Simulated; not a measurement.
# Sc: trial inputs, part 2 of 2

Aim: change settings of a sound input for Sc at random, sound and unsound, see how each run ends, and step back from each failure until it runs.

DFT PBE, scalar-relativistic, plane waves, PAW for the reference; the trials change it, as their inputs show. Earlier steps stand in the parts before.

These settings were drawn at random to show what each does; none of the numbers is a converged property of the crystal.

The input of step 2, to which the differences refer:

```yaml
crystal:
  lattice:
    - [0.0, 2.3268462047, 2.3268462047]
    - [2.3268462047, 0.0, 2.3268462047]
    - [2.3268462047, 2.3268462047, 0.0]
  atoms:
    - { symbol: Sc, position: [0.0, 0.0, 0.0] }
basis:
  ecutwfc: 420
kpoints:
  mp_grid: { grid: [8, 8, 8] }
hamiltonian:
  xc: pbe
scf:
  occupations: { method: gaussian, width: 0.1 }
output:
  forces: true
  stress: true
  eigenvalues: true
```

**7. Trial 4**

This is Sc in the fcc structure; at room conditions it is hcp.

input.yaml reads:

```yaml
crystal:
  lattice:
    - [0.0, 2.3268462047, 2.3268462047]
    - [2.3268462047, 0.0, 2.3268462047]
    - [2.3268462047, 2.3268462047, 0.0]
  atoms:
    - { symbol: Sc, position: [0.0, 0.0, 0.0], spin: 2.0 }
basis:
  ecutwfc: 86.0
  ecutrho_ratio: 4
  xc_grid: 2
kpoints:
  mp_grid: { grid: [8, 8, 8] }
hamiltonian:
  xc: lda
scf:
  occupations: { method: gaussian, width: 0.1 }
  lower_state_search: "off"
  mixing: { preconditioner: ldos }
  max_iter: 64
output:
  forces: true
  stress: true
  eigenvalues: true
  populations: true
magnetization:
  spin_polarized: true
relax:
  adjacent_minimum: "off"
  f_tol: 0.03
  max_steps: 10
```

Started as:

```sh
> dft run input.yaml --threads 1 --pin off --max-ram 1331MiB --backend cpu --events-out ev --progress --plain --runs-dir out
```

What it wrote (excerpt; [...] marks lines left out):

```text
Warning: basis.ecutwfc = 86 eV is below the records' recommended 420 eV, and the density's cutoff is lower with it unless basis.ecutrho_ratio is high enough to keep the records' density cutoff: compare with a run at a higher cutoff
Warning: basis.ecutrho_ratio = 4 (ecutrho = 344 eV) is below the records' recommended 1680 eV
Warning: output.stress: scf.convergence.dr2_threshold = 1e-7 eV (the SCF's general default) is looser than the 1e-10 eV advised for a printed stress (1e-10 eV for each atom of the cell: 1). What an SCF threshold leaves in a stress goes as its square root, and in the free energy as the [...]
Warning: RAYON_NUM_THREADS=1 ignored (pool sized by the plan → 1); use --threads N
[...]
Pseudopotentials: kind: paw
Pseudopotential: Sc, paw, valence charge 11, recommended cutoff 420 eV (normal), Sc.paw
Functional definition: SPW92
[...]
Crystal: 1 atoms, lattice volume = 25.196 Å³
Basis set: ecut = 86 eV, 59 PW (Γ), exchange–correlation on 20×20×20 points (8 copies of the dense FFT grid, shifted against one another)
Bands: 11, of which v1, the nominal top of the filled ones, is band 6 counted from 1 (5 counted from 0)
Symmetry: 48 space group operations
Space group: Fm-3m (ITA 225), of the structure as read, at distance tolerance 2.9e-5 Å
[...]
WARN: the starting moments were not kept: the SCF closed with an absolute magnetisation of 1.8e-7 μB, where they sum to 2 μB in size (1 site). That is at most 0.1 of that sum. Measured as dr2_m measures the in/out step, that magnetisation stands 4.1e-15 eV from none, at or under the [...]
relax step   1: F+E_penalty+E_count = -1995.95869193 eV  Δ(F+E_penalty+E_count) = +0.000e0 eV  max|allowed force component| = 0.000e0 eV/Å  Δτ_max = 0.0000 Å  (14 SCF iters, accepted)
SCF converged after 14 iterations
Magnetization: 0.0000 μB (5.5000 up, 5.5000 down)
Absolute magnetization: 0.0000 μB (∫|ρ↑−ρ↓|, with the PAW one-centre terms)
Spin contamination: 0.0000 ħ² per cell (⟨S²⟩ above its minimum at these occupations)
Per-site moments (μB) at R_I (Å): [(1.2365982489716852e-7, 1.35739620235028)]
Free energy (F): -1995.958692 eV
[...]
E sigma→0 (E₀):  -1995.956098 eV
Entropy (-TS):   -0.005187 eV (-5.187 meV/atom)
Fermi energy:    11.256060 eV
[...]
--- Forces (eV/Å), atoms counted from 1 ---
  atom   1  Sc    -0.00000000    -0.00000000     0.00000000
[...]
--- Stress (GPa, compression-positive) ---
        3.928588       0.000000       0.000000
        0.000000       3.928588      -0.000000
        0.000000      -0.000000       3.928588
  P = ⅓ Tr σ = 3.9286 GPa (39.286 kbar)
--- Band table (eV; the first three rows and the last of 58) ---
  k-point 0 ↑: bands = ["-58.4128", "-25.0391", "-25.0391", "-25.0391", "3.4387", "10.3949", "10.3949", "10.3949", "13.1985", "13.1985", "22.6105"]
[...]
--- Relaxed structure (1 steps of the walk, 1 accepted, 0 SCFs on fresh bases) ---
  F+E_penalty+E_count = -1995.95869193 eV   max|allowed force component| = 0.000e0 eV/Å
  atoms:
    - { symbol: Sc, position: [0.0, 0.0, 0.0] }
--- Löwdin populations: 1 site ---
  site symbol       q [e]    m [muB]
     0     Sc     10.9582     0.0000
  spilling = 0.003804 (of n_electrons = 11.000000)
```

Wall time 0.84 s (1 thread of an Arm CPU, shared host); peak memory 0.23 GiB.

The relaxation ends after 1 steps and 14 SCF iterations, 0.00 meV per atom under its start, at 25.20 Å³/atom: pressure 3.93 GPa, no gap on the mesh, cell moment 0.00 μB. It warns that the cutoff lies under the recommended one; that the starting moments were lost.

**8. Trial 5**

input.yaml reads:

```yaml
crystal:
  lattice:
    - [0.0, 2.215327529, 2.215327529]
    - [2.215327529, 0.0, 2.215327529]
    - [2.215327529, 2.215327529, 0.0]
  atoms:
    - { symbol: Sc, position: [0.0, 0.0, 0.0] }
total_charge: 0.25
basis:
  ecutwfc: 420
kpoints:
  mp_grid: { grid: [2, 1, 3] }
hamiltonian:
  xc: pbe
scf:
  occupations: { method: gaussian, width: 0.1 }
  max_iter: 80
  convergence: { dr2_threshold: "1e-10 eV" }
output:
  forces: true
  stress: true
  eigenvalues: true
magnetization:
  spin_polarized: true
  initial_magnetization: 0.0
```

Started as:

```sh
> dft run input.yaml --threads 1 --pin off --max-ram 1331MiB --backend cpu --events-out ev --progress --plain --runs-dir out
```

What it wrote (excerpt; [...] marks lines left out):

```text
Warning: crystal.symmetry: narrowed to the stabiliser of the k-point mesh — unitary ops 48 → 4; excluded 44 operations that carry a point of the 2×1×3 mesh (shift [0, 0, 0]) off the mesh (the run samples exactly the mesh kpoints.mp_grid names, as under crystal.symmetry.detect: false, and [...]
Warning: RAYON_NUM_THREADS=1 ignored (pool sized by the plan → 1); use --threads N
[...]
Pseudopotentials: kind: paw
Pseudopotential: Sc, paw, valence charge 11, recommended cutoff 420 eV (normal), Sc.paw
Functional definition: PBE
[...]
Crystal: 1 atoms, lattice volume = 21.744 Å³
Basis set: ecut = 420 eV, 411 PW (Γ), exchange–correlation on 48×48×48 points (8 copies of the dense FFT grid, shifted against one another)
Bands: 10, of which v1, the nominal top of the filled ones, is band 5 counted from 1 (4 counted from 0)
Symmetry: 4 space group operations
k-points: 4 of 6
[...]
The result is that of the SCF that stage 1 started: 0.00077 eV lower in free energy than the state whose close was followed first; 7 iterations were spent on what was left
SCF converged after 7 iterations
Magnetization: 0.0805 μB (5.4152 up, 5.3348 down)
Absolute magnetization: 0.0820 μB (∫|ρ↑−ρ↓|, with the PAW one-centre terms)
Spin contamination: 0.0001 ħ² per cell (⟨S²⟩ above its minimum at these occupations)
Per-site moments (μB) at R_I (Å): [(0.05141770580880633, 1.2923403226017391)]
Free energy (F): -2139.623530 eV
[...]
E sigma→0 (E₀):  -2139.619642 eV
Entropy (-TS):   -0.007776 eV (-7.776 meV/atom)
Fermi energy:    11.322094 eV
[...]
--- Forces (eV/Å), atoms counted from 1 ---
  atom   1  Sc    -0.00000000     0.00000000    -0.00000000
[...]
--- Stress (GPa, compression-positive) ---
       20.379641       5.513997     -10.719801
        5.513997       7.527721      -5.513997
      -10.719801      -5.513997      20.379641
  P = ⅓ Tr σ = 16.0957 GPa (160.957 kbar)
--- Band table (eV; the first three rows and the last of 8) ---
  k-point 0 ↑: bands = ["-38.3856", "-16.8559", "-16.6693", "-16.5955", "5.6336", "12.5569", "12.5875", "12.6664", "14.0856", "14.3153"]
[...]
```

It took 2.4 s on 1 thread of an Arm CPU, shared host; peak memory 0.25 GiB.

The run converges in 14 SCF iterations on 4 irreducible k-points: pressure 16.10 GPa (with the neutralising background of the charged cell), no gap on the mesh, cell moment 0.08 μB. It warns that no starting moments were given; that the mesh lowers the symmetry.

**9. Trial 6**

input.yaml, as its differences from that of step 2:

```diff
@@ -8,3 +8,3 @@
 basis:
-  ecutwfc: 420
+  ecutrho_ratio: 5
 kpoints:
@@ -12,5 +12,8 @@
 hamiltonian:
-  xc: pbe
+  xc: pbesol
+  dispersion: d4
 scf:
   occupations: { method: gaussian, width: 0.1 }
+  max_iter: 80
+  convergence: { dr2_threshold: "1e-5 eV" }
 output:
@@ -19 +22,3 @@
   eigenvalues: true
+magnetization:
+  spin_polarized: true
```

Started as:

```sh
> dft run input.yaml --threads 1 --pin off --max-ram 1331MiB --backend cpu --events-out ev --progress --plain --runs-dir out
```

What it wrote (excerpt; [...] marks lines left out):

```text
Warning: scf.convergence.dr2_threshold = 1e-5 eV is looser than this run's default, which is 1e-7 eV or tighter. The error in the forces grows as the threshold's square root, so leave the key out unless less accurate forces are enough
Warning: output.stress: scf.convergence.dr2_threshold = 1e-5 eV is looser than the 1e-10 eV advised for a printed stress (1e-10 eV for each atom of the cell: 1). What an SCF threshold leaves in a stress goes as its square root, and in the free energy as the threshold itself, and one [...]
Warning: RAYON_NUM_THREADS=1 ignored (pool sized by the plan → 1); use --threads N
[...]
Pseudopotentials: kind: paw
Pseudopotential: Sc, paw, valence charge 11, recommended cutoff 420 eV (normal), Sc.paw
Functional definition: PBEsol
[...]
Crystal: 1 atoms, lattice volume = 25.196 Å³
Basis set: ecut = 420 eV, 531 PW (Γ), exchange–correlation on 50×50×50 points (8 copies of the dense FFT grid, shifted against one another)
Bands: 10, of which v1, the nominal top of the filled ones, is band 6 counted from 1 (5 counted from 0)
Symmetry: 48 space group operations
[...]
SCF iter   1: F=—  HF=-2110.196833 eV  |F-HF|=—  |Δ(HF+E_count)|=         —  Δρ=5.33e-2 (↑4.94e-2 ↓5.33e-2)  dr2=3.79e-2  dr2_m=6.01e-1  M=2.046 μB ∫|m|=2.046 μB  ethr=1.86e-3  ⟨swp⟩=1.0  Hψ=1955  notcnv=0
[...]
SCF iter  10: F=-2111.460481 eV  HF=-2111.460481 eV  |F-HF|=3.20e-7  |Δ(HF+E_count)|=   7.35e-8  Δρ=1.84e-5 (↑1.84e-5 ↓1.84e-5)  dr2=3.62e-7  dr2_m=0.00e0  M=0.000 μB ∫|m|=0.000 μB  ethr=6.45e-9  ⟨swp⟩=4.2  Hψ=1199  notcnv=0
[...]
SCF converged after 10 iterations
Magnetization: 0.0000 μB (5.5000 up, 5.5000 down)
Absolute magnetization: 0.0000 μB (∫|ρ↑−ρ↓|)
Spin contamination: 0.0000 ħ² per cell (⟨S²⟩ above its minimum at these occupations)
Per-site moments (μB) at R_I (Å): [(0.0, 1.35739620235028)]
Free energy (F): -2111.460481 eV
[...]
E sigma→0 (E₀):  -2111.453998 eV
Entropy (-TS):   -0.012965 eV (-12.965 meV/atom)
Fermi energy:    8.977635 eV
[...]
--- Forces (eV/Å), atoms counted from 1 ---
  atom   1  Sc    -0.00000000     0.00000000     0.00000000
[...]
--- Stress (GPa, compression-positive) ---
       -4.143204       0.000000       0.000000
        0.000000      -4.143204      -0.000000
       -0.000000       0.000000      -4.143204
  P = ⅓ Tr σ = -4.1432 GPa (-41.432 kbar)
--- Band table (eV; the first three rows and the last of 58) ---
  k-point 0 ↑: bands = ["-40.3202", "-18.8330", "-18.8330", "-18.8330", "3.8134", "10.5114", "10.5114", "10.5114", "11.8531", "11.8531"]
[...]
```

Wall time 1.6 s (1 thread of an Arm CPU, shared host); peak memory 0.26 GiB.

The run converges in 10 SCF iterations on 29 irreducible k-points: pressure -4.14 GPa, no gap on the mesh, cell moment 0.00 μB. It warns that the SCF threshold is loose for the forces; that no starting moments were given; that the state wasn't tested for a lower one; that the typed SCF threshold is loose for the stress.

**10. Results**

This closing draws on all 2 parts.

| trial | keys drawn | first outcome | set back | last run, energy against the reference (per atom) | its CPU time |
| --- | --- | --- | --- | --- | --- |
| 1 | the band count, the task | refused | the band count | 0.00 meV | 1.6 s |
| 2 | the task | converged | none | 27.7 meV | 3.4 s |
| 3 | the dispersion correction, the wavefunction cutoff, the SCF limits, the solver, the functional | converged | none | n/a | 0.59 s |
| 4 | the wavefunction cutoff, the mixing, the density cutoff, the spin settings, the task, the functional, the grid and accuracy keys | converged | none | n/a | 0.84 s |
| 5 | the structure, the charge, the SCF limits, the k-points, the spin settings | converged | none | n/a | 2.4 s |
| 6 | the dispersion correction, the wavefunction cutoff, the SCF limits, the density cutoff, the spin settings, the functional | converged | none | n/a | 1.6 s |

Of the 6 drawn inputs in this table 5 converged at once. Energies (at zero smearing) are compared only where functional, U, dispersion, potentials, charge, fields and number of atoms are the reference's. The inputs are trials, many of them unsound on purpose. Their numbers show the effect of the settings and aren't properties of the material.
